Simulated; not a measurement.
# GdBi2IO4 (P4/mmm): melt, quench and glass

What does a liquid and a glass of the formula of GdBi2IO4 (P4/mmm) look like? Random packing, a short run at 3300 K, a quench and a relaxation.

Program: an electronic-structure code. Level of theory: DFT PBE, scalar-relativistic, plane waves, PAW. These are calculated values, not measurements.

**1. Starting point**

The cell holds 16 atoms (Bi4Gd2I2O8): a = 7.075 Å, b = 7.075 Å, c = 7.075 Å, α = 90.00°, β = 90.00°, γ = 90.00°.

Structure file:

```
CELL_PARAMETERS angstrom
7.07526 0.00000 0.00000
0.00000 7.07526 0.00000
0.00000 0.00000 7.07526
ATOMIC_POSITIONS crystal
Bi 0.07845 0.55700 0.73461
Bi 0.73175 0.78678 0.22094
Bi 0.00114 0.08961 0.76749
Bi 0.50259 0.01978 0.60276
Gd 0.24841 0.94271 0.15932
Gd 0.64275 0.56490 0.69274
I 0.15406 0.51962 0.26438
I 0.55198 0.32793 0.24658
O 0.20776 0.88493 0.52343
O 0.42790 0.17611 0.84559
O 0.95024 0.07383 0.16335
O 0.77315 0.07531 0.54209
O 0.86846 0.33584 0.91291
O 0.79158 0.79453 0.82297
O 0.20899 0.76384 0.89019
O 0.52481 0.83082 0.04177
```

The host was relaxed before at PBE: a = 3.970 Å, b = 3.970 Å, c = 9.773 Å, α = 90.00°, β = 90.00°, γ = 90.00° (conventional cell), 19.249 Å³/atom.

**2. Relaxing the overlaps of the random packing**

File input.yaml:

```yaml
crystal:
  lattice:
    - [7.075260424, 0.0, 0.0]
    - [0.0, 7.075260424, 0.0]
    - [0.0, 0.0, 7.075260424]
  atoms:
    - { symbol: Bi, position: [0.0784548951, 0.557001809, 0.7346129799] }
    - { symbol: Bi, position: [0.7317469503, 0.7867778841, 0.2209432335] }
    - { symbol: Bi, position: [0.0011445796, 0.089612368, 0.767493977] }
    - { symbol: Bi, position: [0.5025908921, 0.0197813026, 0.6027626698] }
    - { symbol: Gd, position: [0.2484137484, 0.9427093898, 0.1593242898], spin: 7.52 }
    - { symbol: Gd, position: [0.6427484167, 0.5649047805, 0.6927362884], spin: 7.52 }
    - { symbol: I, position: [0.1540558435, 0.5196153408, 0.2643847217] }
    - { symbol: I, position: [0.5519756038, 0.3279340948, 0.2465838683] }
    - { symbol: O, position: [0.2077572038, 0.8849332161, 0.5234281724] }
    - { symbol: O, position: [0.4278988206, 0.1761064532, 0.8455863342] }
    - { symbol: O, position: [0.9502365805, 0.0738306124, 0.1633490502] }
    - { symbol: O, position: [0.7731540963, 0.0753074092, 0.5420924158] }
    - { symbol: O, position: [0.8684630148, 0.335836784, 0.9129082352] }
    - { symbol: O, position: [0.7915794475, 0.7945328638, 0.8229702472] }
    - { symbol: O, position: [0.2089853181, 0.7638362221, 0.8901873019] }
    - { symbol: O, position: [0.5248075639, 0.8308247912, 0.0417666057] }
basis:
  ecutwfc: 420
kpoints:
  mp_grid: { grid: [1, 1, 1] }
hamiltonian:
  xc: pbe
scf:
  occupations: { method: gaussian, width: 0.1 }
  lower_state_search: "off"
  convergence: { dr2_threshold: 0.0001 }
output:
  forces: true
  stress: false
  eigenvalues: true
  populations: true
  hubbard: { sites: [{ species: Gd, l: f }] }
magnetization:
  spin_polarized: true
relax:
  adjacent_minimum: "off"
  f_tol: 0.3
  max_steps: 10
```

On the command line:

```
> dft run input.yaml --threads 8 --pin off --max-ram 14336MiB --backend cpu --events-out ev --progress --plain --runs-dir out
```

What it wrote:

```text
Warning: scf.convergence.dr2_threshold = 1e-4 eV is looser than this run's default, which is 1e-7 eV or tighter. The error in the forces grows as the threshold's square root, so leave the key out unless less accurate forces are enough
Warning: RAYON_NUM_THREADS=8 ignored (pool sized by the plan → 8); use --threads N
Gd: projections on atomic orbitals take those of the free atom [Kr 4d10] 4f7 5s2 5p6 5d1 6s2, of charge +0.00 (hamiltonian.pseudopotentials.projection_atoms); the dataset's partial waves leave at most 2.5e-4 of an orbital's norm unspanned inside its sphere
Engine: dft, aarch64-unknown-linux-gnu
Pseudopotentials: kind: paw
Pseudopotential: Bi, paw, valence charge 15, recommended cutoff 420 eV (normal), Bi.paw
Pseudopotential: Gd, paw, valence charge 18, recommended cutoff 420 eV (normal), Gd.paw
Pseudopotential: I, paw, valence charge 17, recommended cutoff 420 eV (normal), I.paw
Pseudopotential: O, paw, valence charge 6, recommended cutoff 420 eV (normal), O.paw
Functional definition: PBE
  parameter kappa = 0.804
  parameter beta = 0.06672455060314922
  exchange = pbe_x(kappa = kappa, mu = beta*pi^2/3)
  correlation = pbe_c(beta = beta)
Crystal: 16 atoms, lattice volume = 354.183 Å³
Basis set: ecut = 420 eV, 6931 PW (Γ), exchange–correlation on 96×96×96 points (8 copies of the dense FFT grid, shifted against one another)
Bands: 116, of which v1, the nominal top of the filled ones, is band 89 counted from 1 (88 counted from 0)
Symmetry: 1 space group operations
Space group: P1 (ITA 1), of the structure as read, at distance tolerance 7.1e-5 Å
Magnetic group: BNS 1.1 (UNI 1), of the structure as read, at distance tolerance 7.1e-5 Å
k-points: 1
Non-local potential: Bi, projectors of the file, l = 0: 2, l = 1: 2, l = 2: 2, l = 3: 2
Non-local potential: Gd, projectors of the file, l = 0: 3, l = 1: 2, l = 2: 2, l = 3: 3
Non-local potential: I, projectors of the file, l = 0: 2, l = 1: 2, l = 2: 2, l = 3: 2
Non-local potential: O, projectors of the file, l = 0: 2, l = 1: 2, l = 2: 1
PAW form: soft (Blöchl's): semilocal exchange-correlation on the pseudo side does not see the compensation charge
PAW one-centre angular grid: Bi, 590 points (default); XC on 64 Gauss nodes
PAW one-centre angular grid: Gd, 590 points (default); XC on 64 Gauss nodes
PAW one-centre angular grid: I, 590 points (default); XC on 64 Gauss nodes
PAW one-centre angular grid: O, 110 points (default); XC on 64 Gauss nodes
Initial density: superposition of atomic densities (chi_scale 0.1, normalization cell, long waves kept (reshape's long-wave potential 0.26 eV rms))
Starting moments: Σ|m| = 15.04 μB on 2 of 16 sites
Initial wavefunctions: pseudopotential atomic-orbital guess
Functional: x = pbe(κ = 0.804, μ = 0.2195149727645171), c = pbe(β = 0.06672455060314922)
SCF iter   1: F=—  HF=-87886.036396 eV  |F-HF|=—  |Δ(HF+E_count)|=         —  Δρ=3.84e-1 (↑1.35e-1 ↓3.84e-1)  dr2=1.36e3  dr2_m=6.17e1  M=2.115 μB ∫|m|=3.679 μB  β_m=0.02  ethr=3.10e-3  ⟨swp⟩=6.0  Hψ=826  notcnv=0
Mixer restart at iter 1: flushing history
preconditioner: auto → Resta (q_TF=auto, 2.433 Å⁻¹)  ε∞=3.9  [insulator: Δε(μ)=0.101 eV  Ē_g=13.987 eV  σ=0.100 eV  W_gap=0.52  n_scr=80 (ndim 8)  ℏωp=24.0 eV  f_vac=0.019  D(μ)=18.44/eV (n_scr^D=170)  ε∞_Penn≈3.9]
spin=Collinear: Resta preconditioning applied to the charge; magnetization (m = ρ↑ − ρ↓) channel mixes plain (no charge-response kernel on spin).
SCF iter   2: F=—  HF=-87846.494379 eV  |F-HF|=—  |Δ(HF+E_count)|=    3.95e1  Δρ=3.61e-1 (↑1.20e-1 ↓3.61e-1)  dr2=1.14e3  dr2_m=5.74e1  M=1.732 μB ∫|m|=2.741 μB  β_m=0.02  ethr=3.10e-3  ⟨swp⟩=3.0  Hψ=428  notcnv=0  defer=36
Mixer restart at iter 2: flushing history
SCF iter   3: F=—  HF=-87818.563386 eV  |F-HF|=—  |Δ(HF+E_count)|=    2.79e1  Δρ=2.52e-1 (↑9.95e-2 ↓2.52e-1)  dr2=5.32e2  dr2_m=4.19e1  M=7.089 μB ∫|m|=8.088 μB  β_m=0.03  ethr=3.10e-3  ⟨swp⟩=3.0  Hψ=426  notcnv=0  defer=37
Mixer restart at iter 3: flushing history
[... 32 lines left out ...]
SCF iter  29: F=—  HF=-87809.621456 eV  |F-HF|=—  |Δ(HF+E_count)|=   2.18e-5  Δρ=2.25e-4 (↑1.57e-4 ↓2.25e-4)  dr2=5.18e-4  dr2_m=3.89e-5  M=13.847 μB ∫|m|=14.118 μB  β_m=0.35  ethr=7.22e-8  ⟨swp⟩=2.0  Hψ=295  notcnv=0  defer=27
SCF iter  30: F=-87809.621360 eV  HF=-87809.621435 eV  |F-HF|=7.44e-5  |Δ(HF+E_count)|=   2.16e-5  Δρ=1.23e-4 (↑5.99e-5 ↓1.23e-4)  dr2=7.93e-5  dr2_m=1.66e-5  M=13.846 μB ∫|m|=14.119 μB  ethr=5.62e-8  ⟨swp⟩=12.0  Hψ=1242  notcnv=0
SCF 1 converged in 30 iterations: F = -87809.621360 eV  dr2 = 7.93e-5
relax step   1: F+E_penalty+E_count = -87809.62136044 eV  Δ(F+E_penalty+E_count) = +0.000e0 eV  max|allowed force component| = 2.946e0 eV/Å  Δτ_max = 0.0000 Å  (30 SCF iters, accepted)
[... 19 lines left out ...]
relax step   2: F+E_penalty+E_count = -87812.80509285 eV  Δ(F+E_penalty+E_count) = -3.184e0 eV  max|allowed force component| = 2.032e0 eV/Å  Δτ_max = 0.1949 Å  (12 SCF iters, accepted)
[... 36 lines left out ...]
relax step   5: F+E_penalty+E_count = -87817.88412538 eV  Δ(F+E_penalty+E_count) = -1.125e0 eV  max|allowed force component| = 1.357e0 eV/Å  Δτ_max = 0.1926 Å  (7 SCF iters, accepted)
[... 58 lines left out ...]
relax step  10: F+E_penalty+E_count = -87820.30836379 eV  Δ(F+E_penalty+E_count) = -1.546e-1 eV  max|allowed force component| = 7.587e-1 eV/Å  Δτ_max = 0.1942 Å  (7 SCF iters, accepted)
Step failed. What follows is not a result of the run: it is the report of the last solve that finished, which converged after 7 SCF iterations.
Magnetization: 14.0000 μB (96.0000 up, 82.0000 down)
Absolute magnetization: 14.0749 μB (∫|ρ↑−ρ↓|, with the PAW one-centre terms)
Spin contamination: 0.0172 ħ² per cell (⟨S²⟩ above its minimum at these occupations)
Per-site moments (μB) at R_I (Å): [(0.0005874270168582912, 0.8738100097055973), (6.089086453684433e-5, 0.8646944590963768), (0.0007951786466752507, 0.886760334321603), (7.742705730745142e-5, 0.8760320585382753), (6.7169647012032865, 0.9006060532519748), (6.732002019980311, 0.8981533891348098), (0.00047622206791857993, 1.3293520901014957), (-0.0064507140891342934, 1.2034016606849027), (0.0076652209741713455, 0.8950873505780496), (0.007993084577185002, 0.8760320585382753), (0.0062704577407833905, 0.8646944590963768), (0.001874583732460375, 0.886760334321603), (0.0011033166778028954, 0.8861388841816514), (-0.0006743940899938169, 0.8738100097055973), (0.014500201103360368, 0.9239729853039818), (0.016682169598556333, 0.9101846295426482)]
Free energy (F): -87820.308364 eV
Harris-Foulkes:  -87820.308370 eV  (|F-HF|=6.49e-6)
Internal energy: -87820.308364 eV  (E = F + TS)
E sigma→0 (E₀):  -87820.308364 eV
Fermi energy:    8.571166 eV
--- Per-component energies (eV) ---
  E_band       = -1395.260007
  E_kinetic    = 3780.599649
  E_local      = -18918.603031  (includes V_loc(G=0)·N_el)
  E_nonlocal   = 3039.739380
  E_hartree    = 7635.418431
  E_xc         = -1920.267592
  E_vxc        = -2094.810123  (∫ρ·V_xc dr)
  E_paw        = -66448.714419  (= ΣΔE_a)
  E_vpaw       = -2472.859600  (= ΣTr[D̂ρ^β])
  E_aug_tail   = 0.017197  (compensation charges beyond the density's cutoff)
  E_ewald      = -14988.497980
  E_smearing   = -0.000000  (= −TS)
  E_closure    = 0.000000  (closes the sum)
  Σ components = -87820.308364   (vs F -87820.308364, Δ=0.00e0)
--- Forces (eV/Å), atoms counted from 1 ---
  atom   1  Bi    -0.23280709    -0.09802210    -0.10509195
  atom   2  Bi    -0.23867532     0.09406389     0.24949624
  atom   3  Bi    -0.75892312    -0.11818297    -0.18169176
  atom   4  Bi     0.63337677     0.12828670    -0.62007176
  atom   5  Gd     0.37566740    -0.20046371     0.56385110
  atom   6  Gd     0.14658171    -0.03751571    -0.47357927
  atom   7  I     -0.00562964    -0.06398064     0.00030423
  atom   8  I      0.01575588    -0.26766433     0.28841177
  atom   9  O      0.11894460    -0.02541733     0.03773391
  atom  10  O     -0.17919198     0.47281272     0.13822595
  atom  11  O     -0.09986388     0.12546959    -0.26454735
  atom  12  O      0.09427717    -0.14897584    -0.00695913
  atom  13  O     -0.07768022     0.09192591     0.06742548
  atom  14  O     -0.02017972    -0.09370013     0.10176827
  atom  15  O      0.23466815     0.05514751     0.10263001
  atom  16  O     -0.00964749     0.08615982     0.10435055
  max |Σ_I F_I| component: 3.33e-3 eV/Å
--- Band table (eV) ---
[... 2 lines left out ...]
End of that report.
Error: geometry relaxation did not converge after 10 steps: max|allowed force component| = 7.59e-1 eV/Å (threshold 3.0e-1). Raise `relax.max_steps` over both its present limit and 10, loosen `relax.f_tol`, or start from a geometry closer to equilibrium. Where this run's directory can be resumed (`checkpoint.write`), a resume goes on for up to `relax.max_steps` more
```

Wall time 19 s (8 threads of Arm Neoverse V1, shared host); peak memory 0.66 GiB.

Step by step:

```csv
step,energy from step 1 (eV/cell),largest force component (eV/Å)
1,0.0000,2.9459
2,-3.1837,2.0322
3,-5.6453,1.7691
4,-7.1382,1.5057
5,-8.2628,1.3568
6,-9.1344,1.3155
7,-9.7531,1.1762
8,-10.2681,0.5325
9,-10.5324,0.4740
10,-10.6870,0.7587
```

Step 1 is the start. After 10 steps the program gave up without meeting its thresholds.

Largest move: Gd6, 1.49 Å.

**3. The hot run at 3300 K**

File input.yaml:

```yaml
crystal:
  lattice:
    - [7.075260424, 0.0, 0.0]
    - [0.0, 7.075260424, 0.0]
    - [0.0, 0.0, 7.075260424]
  atoms:
    - { symbol: Bi, position: [0.0825220508, 0.5475415416, 0.7519036306] }
    - { symbol: Bi, position: [0.7945522374, 0.8769626315, 0.2674558796] }
    - { symbol: Bi, position: [-0.0312716404, 0.0379742912, 0.7408417056] }
    - { symbol: Bi, position: [0.4371870171, 0.0075509588, 0.681078393] }
    - { symbol: Gd, position: [0.2809343941, 0.9399557898, 0.1470758584], spin: 7.52 }
    - { symbol: Gd, position: [0.5963851148, 0.5137909818, 0.8914288128], spin: 7.52 }
    - { symbol: I, position: [0.1136711516, 0.5329563541, 0.2647221286] }
    - { symbol: I, position: [0.5499863986, 0.2719865962, 0.2425345354] }
    - { symbol: O, position: [0.2103648362, 0.9834159569, 0.4760719462] }
    - { symbol: O, position: [0.3913740038, 0.2843058601, 0.7878693738] }
    - { symbol: O, position: [0.9871883975, 0.0150875012, 0.0897137295] }
    - { symbol: O, position: [0.7324861121, 0.0705207964, 0.5525682117] }
    - { symbol: O, position: [0.8565534887, 0.3608744904, 0.831155413] }
    - { symbol: O, position: [0.8511231586, 0.7375256439, 0.7525759733] }
    - { symbol: O, position: [0.2454593748, 0.798055006, 0.8663038012] }
    - { symbol: O, position: [0.5654967818, 0.7650409562, 0.087830548] }
basis:
  ecutwfc: 420
kpoints:
  mp_grid: { grid: [1, 1, 1] }
hamiltonian:
  xc: pbe
scf:
  occupations: { method: gaussian, width: 0.1 }
  lower_state_search: "off"
  convergence: { dr2_threshold: 1.0e-06 }
output:
  forces: true
  stress: true
  eigenvalues: true
  populations: true
magnetization:
  spin_polarized: true
md:
  timestep: 2.0
  n_steps: 240
  ensemble: nvt_langevin
  friction: 0.04
  temperature: 3300
  initial_velocities: maxwell_boltzmann
  seed: 54882
```

On the command line:

```
> dft run input.yaml --threads 8 --pin off --max-ram 14336MiB --backend cpu --events-out ev --progress --plain --runs-dir out
```

What it wrote, cut to the lines that bear on the results:

```text
Warning: md: disabling space-group detection — thermal motion breaks the input geometry's symmetry, so no spatial operation reduces the k-mesh or symmetrises the density; time reversal is kept, so that k and −k are solved as one point where they differ and the mesh holds both, and exact [...]
Warning: scf.convergence.dr2_threshold = 1e-6 eV is looser than this run's default, which is 1e-7 eV or tighter. The error in the forces grows as the threshold's square root, so leave the key out unless less accurate forces are enough
Warning: output.stress: scf.convergence.dr2_threshold = 1e-6 eV is looser than the 1.6e-9 eV advised for a printed stress (1e-10 eV for each atom of the cell: 16). What an SCF threshold leaves in a stress goes as its square root, and in the free energy as the threshold itself, and one [...]
Warning: RAYON_NUM_THREADS=8 ignored (pool sized by the plan → 8); use --threads N
[...]
md step     0: t =     0.00 fs  T =  3093.8 K  F+E_penalty+E_count = -87820.30839834 eV  E_kin = 6.398370 eV  P_inst = 2.6468 GPa  (19 SCF iters)
[...]
md step     7: t =    14.00 fs  T =  2533.0 K  F+E_penalty+E_count = -87818.66784811 eV  E_kin = 5.238699 eV  P_inst = 4.0876 GPa  (9 SCF iters)
[...]
md step    14: t =    28.00 fs  T =  2111.6 K  F+E_penalty+E_count = -87817.12376118 eV  E_kin = 4.367140 eV  P_inst = 4.0872 GPa  (8 SCF iters)
[...]
md step    21: t =    42.00 fs  T =  2913.9 K  F+E_penalty+E_count = -87816.13824913 eV  E_kin = 6.026432 eV  P_inst = 5.2436 GPa  (9 SCF iters)
[...]
md step    28: t =    56.00 fs  T =  3642.3 K  F+E_penalty+E_count = -87817.04255986 eV  E_kin = 7.532948 eV  P_inst = 3.0267 GPa  (9 SCF iters)
md step    29: t =    58.00 fs  T =  3332.6 K  F+E_penalty+E_count = -87816.88867249 eV  E_kin = 6.892424 eV  P_inst = 2.9874 GPa  (9 SCF iters)
```

**4. The output, continued: melt, thermostat set to 3300 K**

The log, continued, cut to the lines that bear on the results:

```text
md step    30: t =    60.00 fs  T =  3142.5 K  F+E_penalty+E_count = -87816.66273594 eV  E_kin = 6.499128 eV  P_inst = 3.1147 GPa  (9 SCF iters)
[...]
md step    60: t =   120.00 fs  T =  2967.8 K  F+E_penalty+E_count = -87816.00285055 eV  E_kin = 6.137945 eV  P_inst = 1.2137 GPa  (9 SCF iters)
[...]
md step    90: t =   180.00 fs  T =  3553.7 K  F+E_penalty+E_count = -87814.14372436 eV  E_kin = 7.349711 eV  P_inst = 4.8723 GPa  (10 SCF iters)
[...]
md step   150: t =   300.00 fs  T =  2437.9 K  F+E_penalty+E_count = -87815.34314879 eV  E_kin = 5.042038 eV  P_inst = 1.2196 GPa  (9 SCF iters)
md step   151: t =   302.00 fs  T =  2786.6 K  F+E_penalty+E_count = -87815.04328133 eV  E_kin = 5.763096 eV  P_inst = 1.7239 GPa  (9 SCF iters)
md step   152: t =   304.00 fs  T =  2940.1 K  F+E_penalty+E_count = -87814.77861873 eV  E_kin = 6.080686 eV  P_inst = 2.1088 GPa  (9 SCF iters)
```

**5. The log goes on: melt, thermostat set to 3300 K**

Output, continued, cut to the lines that bear on the results:

```text
md step   153: t =   306.00 fs  T =  3142.1 K  F+E_penalty+E_count = -87814.56522066 eV  E_kin = 6.498274 eV  P_inst = 2.6405 GPa  (9 SCF iters)
[...]
md step   175: t =   350.00 fs  T =  2729.2 K  F+E_penalty+E_count = -87815.04044961 eV  E_kin = 5.644411 eV  P_inst = 6.0384 GPa  (9 SCF iters)
[...]
md step   197: t =   394.00 fs  T =  3666.8 K  F+E_penalty+E_count = -87817.20227351 eV  E_kin = 7.583477 eV  P_inst = 4.1839 GPa  (9 SCF iters)
[...]
     3     Bi     13.6852     0.0045
     4     Gd     17.3066     6.8783
     5     Gd     17.1723     6.9015
     6      I     16.8835     0.0029
     7      I     16.9585     0.0016
     8      O      6.7374     0.0115
     9      O      6.7664    -0.0008
    10      O      6.6422     0.0152
    11      O      6.8139     0.0100
    12      O      6.7248     0.0269
    13      O      6.7748     0.0001
    14      O      6.6975     0.0308
    15      O      6.5668     0.0670
  spilling = 0.003825 (of n_electrons = 178.000000)
```

It took 6.9 min on 8 threads of Arm Neoverse V1, shared host; peak memory 0.73 GiB.

**6. The trajectory**

One step in 13; energies are changes from step 0; msd is the mean square displacement from the start, the centre of mass held:

```csv
time (fs),T (K),potential energy change (meV/atom),pressure (GPa),msd O (Å²),msd Gd (Å²),msd I (Å²),msd Bi (Å²)
0.0,3094,0.0,2.6,0.000,0.000,0.000,0.000
26.0,1863,192.9,3.8,0.198,0.020,0.035,0.007
52.0,3655,206.7,3.4,0.341,0.012,0.093,0.027
78.0,2824,186.0,1.4,0.362,0.053,0.170,0.041
104.0,3525,238.6,2.4,0.401,0.053,0.247,0.044
130.0,4271,350.2,2.6,0.718,0.091,0.143,0.072
156.0,3235,428.4,6.3,0.636,0.123,0.111,0.144
182.0,3725,394.4,5.1,0.641,0.115,0.136,0.206
208.0,5142,316.3,4.4,0.878,0.170,0.249,0.273
234.0,3359,408.1,6.1,1.031,0.225,0.461,0.337
260.0,1735,344.7,1.8,1.033,0.324,0.502,0.295
286.0,2493,291.2,0.6,0.906,0.313,0.384,0.275
312.0,3154,390.3,4.2,0.942,0.392,0.295,0.236
338.0,3655,318.8,5.3,0.710,0.389,0.225,0.200
364.0,4025,189.8,7.0,0.654,0.326,0.153,0.128
390.0,3543,182.4,3.6,0.929,0.242,0.145,0.115
416.0,3820,248.8,7.9,1.066,0.136,0.130,0.127
442.0,4783,254.4,9.6,1.244,0.165,0.145,0.130
468.0,3311,317.1,4.6,1.107,0.167,0.260,0.152
480.0,2596,388.2,3.8,1.156,0.171,0.313,0.156
```

time (fs), T (K) and a bar:
```
      0.0       3094 ############
     20.0       2670 ########
     42.0       2914 ##########
     62.0       2541 #######
     84.0       2954 ##########
    104.0       3525 ################
    126.0       4048 ####################
    146.0       3281 #############
    166.0       4331 #######################
    188.0       4640 ##########################
    208.0       5142 ##############################
    230.0       3576 ################
    250.0       2938 ##########
    272.0       1796 
    292.0       3292 #############
    314.0       3882 ###################
    334.0       4217 ######################
    354.0       3070 ###########
    376.0       3092 ############
    396.0       3686 #################
    418.0       3898 ###################
    438.0       4754 ###########################
    460.0       3133 ############
    480.0       2596 #######
```

Pair distribution over the second half of the run:

```csv
r (Å),g O–O,g Bi–O,g Bi–Bi
0.68,0.00,0.00,0.00
0.84,0.00,0.00,0.00
1.00,0.00,0.00,0.00
1.16,0.00,0.00,0.00
1.32,0.00,0.00,0.00
1.48,0.00,0.00,0.00
1.64,0.00,0.00,0.00
1.80,0.00,0.18,0.00
1.96,0.00,2.13,0.00
2.12,0.00,4.22,0.00
2.28,0.05,3.32,0.00
2.44,0.59,2.55,0.00
2.60,1.40,1.42,0.00
2.76,1.26,1.20,0.12
2.92,1.27,0.89,0.71
3.08,1.62,0.69,0.33
3.24,1.70,0.64,1.46
3.40,1.42,0.64,1.99
```

First peaks of g(r) that rise above 1 (not always the tallest), and, where a minimum follows, the mean number of second-named atoms round a first-named one up to the next minimum:

```csv
pair,peak (Å),height,minimum (Å),neighbours
O–O,2.60,1.4,-,-
Bi–O,2.12,4.2,3.16,4.3
```

(Part 1 of 4 ends here.)
